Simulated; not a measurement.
# PtSeS4: what a guessed cell relaxes into

Aim: relax a trial structure of PtSeS4 and see where it ends.

Computed with an electronic-structure code (DFT PBE, scalar-relativistic, plane waves, PAW, unless a step's input says otherwise).

### Step 1. The starting structure

The structure is tetragonal, space group P4/mmm (No. 123). The conventional cell has a = 4.359 Å, b = 4.359 Å, c = 6.257 Å, α = 90.00°, β = 90.00°, γ = 90.00°. Pt (site symmetry 4/mmm) has 8 S at 2.63 Å in its first shell of neighbours. Se (site symmetry 4/mmm) is surrounded by 8 S at 2.74 Å. Around S (site symmetry 2mm) lie 2 Pt at 2.63 Å and 2 Se at 2.74 Å.

Coordinates:

```
CELL_PARAMETERS angstrom
4.35934 0.00000 0.00000
0.00000 4.35934 0.00000
0.00000 0.00000 6.25663
ATOMIC_POSITIONS crystal
Pt 0.50000 0.50000 0.50000
Se 0.00000 0.00000 0.00000
S 0.50000 0.00000 0.73387
S 0.00000 0.50000 0.26613
S 0.50000 0.00000 0.26613
S 0.00000 0.50000 0.73387
```

A structure generator made this guess: species swapped into a database cell of NaYF4 (P4/mmm, No. 123), with Se on the Na sites, Pt on the Y sites and S on the F sites. Its size is a rough estimate.

### Step 2. A first look at the guess

The input, input.yaml:

```yaml
crystal:
  lattice:
    - [4.35934284, 0.0, 0.0]
    - [0.0, 4.35934284, 0.0]
    - [0.0, 0.0, 6.2566299]
  atoms:
    - { symbol: Pt, position: [0.5, 0.5, 0.5] }
    - { symbol: Se, position: [0.0, 0.0, 0.0] }
    - { symbol: S, position: [0.5, 0.0, 0.7338745] }
    - { symbol: S, position: [0.0, 0.5, 0.2661255] }
    - { symbol: S, position: [0.5, 0.0, 0.2661255] }
    - { symbol: S, position: [0.0, 0.5, 0.7338745] }
basis:
  ecutwfc: 420
kpoints:
  mp_grid: { grid: [4, 4, 4] }
hamiltonian:
  xc: pbe
scf:
  occupations: { method: gaussian, width: 0.1 }
  lower_state_search: "off"
output:
  forces: true
  stress: true
  eigenvalues: true
```

Run with:

```
$ dft run input.yaml --threads 1 --pin off --max-ram 2560MiB --backend cpu --events-out ev --progress --plain --runs-dir out
```

Standard output, cut to the lines that bear on the results:

```text
Warning: RAYON_NUM_THREADS=1 ignored (pool sized by the plan → 1); use --threads N
[...]
Pseudopotentials: kind: paw
Pseudopotential: Pt, paw, valence charge 18, recommended cutoff 420 eV (normal), Pt.paw
Pseudopotential: Se, paw, valence charge 16, recommended cutoff 420 eV (normal), Se.paw
Pseudopotential: S, paw, valence charge 6, recommended cutoff 420 eV (normal), S.paw
Functional definition: PBE
[...]
Crystal: 6 atoms, lattice volume = 118.900 Å³
Basis set: ecut = 420 eV, 2341 PW (Γ), exchange–correlation on 60×60×90 points (8 copies of the dense FFT grid, shifted against one another)
Bands: 35, of which v1, the nominal top of the filled ones, is band 29 counted from 1 (28 counted from 0)
Symmetry: 16 space group operations
[...]
SCF converged after 6 iterations
Free energy (F): -21596.970972 eV
[...]
E sigma→0 (E₀):  -21596.964068 eV
Entropy (-TS):   -0.013807 eV (-2.301 meV/atom)
Fermi energy:    9.233675 eV
[...]
--- Forces (eV/Å), atoms counted from 1 ---
  atom   1  Pt     0.00000000     0.00000000     0.00000000
  atom   2  Se    -0.00000000     0.00000000     0.00000000
  atom   3  S      0.00000000     0.00000000    -0.08580029
  atom   4  S      0.00000000     0.00000000     0.08580029
  atom   5  S      0.00000000     0.00000000     0.08580029
  atom   6  S      0.00000000     0.00000000    -0.08580029
[...]
--- Stress (GPa, compression-positive) ---
       -2.530229       0.000000       0.000000
        0.000000      -2.530229       0.000000
        0.000000       0.000000      -1.507464
  P = ⅓ Tr σ = -2.1893 GPa (-21.893 kbar)
--- Band table (eV; the first three rows and the last of 18) ---
[...]
```

Run time: 2.7 s. Hardware: 1 thread of Intel Xeon Platinum 8488C (Sapphire Rapids), shared host; peak memory 0.43 GiB.

The probe gives pressure -2.2 GPa, largest force 0.09 eV/Å, gap on this mesh none (metal). The relaxation goes to the converged mesh at once.

### Step 3. Spin check on a coarse mesh

Edit input.yaml of step 2 so:

```diff
@@ -6,3 +6,3 @@
   atoms:
-    - { symbol: Pt, position: [0.5, 0.5, 0.5] }
+    - { symbol: Pt, position: [0.5, 0.5, 0.5], spin: 1.0 }
     - { symbol: Se, position: [0.0, 0.0, 0.0] }
@@ -25 +25,4 @@
   eigenvalues: true
+  populations: true
+magnetization:
+  spin_polarized: true
```

Run with:

```
$ dft run input.yaml --threads 1 --pin off --max-ram 2560MiB --backend cpu --events-out ev --progress --plain --runs-dir out
```

Standard output, cut to the lines that bear on the results:

```text
[...]
SCF converged after 17 iterations
Magnetization: 0.0000 μB (29.0000 up, 29.0000 down)
Absolute magnetization: 0.0000 μB (∫|ρ↑−ρ↓|, with the PAW one-centre terms)
Spin contamination: 0.0000 ħ² per cell (⟨S²⟩ above its minimum at these occupations)
[...]
        0.000000       0.000000      -1.507419
  P = ⅓ Tr σ = -2.1893 GPa (-21.893 kbar)
--- Band table (eV; the first three rows and the last of 36) ---
[...]
--- Löwdin populations: 6 sites ---
  site symbol       q [e]    m [muB]
     0     Pt     17.3834     0.0000
     1     Se     15.5195    -0.0000
     2      S      6.1821     0.0000
     3      S      6.1821     0.0000
     4      S      6.1821     0.0000
     5      S      6.1821     0.0000
  spilling = 0.006360 (of n_electrons = 58.000000)
```

It took 10 s on 1 thread of Intel Xeon Platinum 8488C (Sapphire Rapids), shared host; peak memory 0.47 GiB.

Site by site:

```
atom  Löwdin electrons
 Pt1             17.38
 Se2             15.52
  S3              6.18
  S4              6.18
  S5              6.18
  S6              6.18
```

The Löwdin counts miss 0.37 of the 58 electrons, which the atomic orbitals do not span, so they are no charges.

The same cell is solved with trial moments on Pt. The largest site moment that stays is 0.00 μB and the cell's total 0.00 μB. The workflow keeps spin only above 0.25 μB on a site, so the next run goes without spin.

(Part 1 of 3 ends here.)
